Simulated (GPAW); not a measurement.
Runs of GPAW 26.7.0 on BiTe. The structure is cubic, space group Fm-3m (No. 225). The conventional cell has a = 6.470 Å, b = 6.470 Å, c = 6.470 Å, α = 90.00°, β = 90.00°, γ = 90.00°. Bi (site symmetry m-3m) is surrounded by 6 Te at 3.23 Å. Te (site symmetry m-3m) is surrounded by 6 Bi at 3.23 Å. 

```tsv
level	gap on the mesh (eV)	pressure (GPa)	relaxed volume (Å³/atom)
PBEsol+D3(BJ)+ATM	none	0.0	(b)
PBEsol+D3	none	0.0	32.03
PBEsol+D4	none	0.0	(a)
PBEsol	none	0.1	32.62
PBEsol+D3(BJ)	none	0.0	31.33
```

Alike in all rows: task relaxation of cell and atoms; potentials or basis PAW data sets generated in the run's folder for this functional, pw; no spin polarisation; cell relaxed; k mesh 7 × 7 × 7; cutoff (eV) 600; smearing fermi-dirac 0.05 eV.

Q: Estimate the missing entries.

A: (a) 31.87; (b) 31.46.

Caveats: the real-space grid changes only in steps as the cell moves; spin-orbit coupling is left out, which moves the levels of the heavy elements; pairwise dispersion overbinds metals, which lowers pressure and volume (some runs).

A k mesh can miss the band edges, and the runs leave out spin-orbit coupling on Bi, Te.

A gap of «none» marks a metal or a gap under the smearing width.

Runs at the PBE level aren't shown here.

Run times: 5 timed runs behind this (inputs of 2 atoms) needed 73 s to 2.8 min of wall time each (median 99 s), on one thread of Intel Xeon Platinum 8259CL (Skylake/Cascade Lake). Of these: PBEsol cell relaxation, 73 s; PBEsol+D4 cell relaxation, 2.8 min. Each time covers all that its run computed. The hosts were shared with other jobs, which can slow a run.
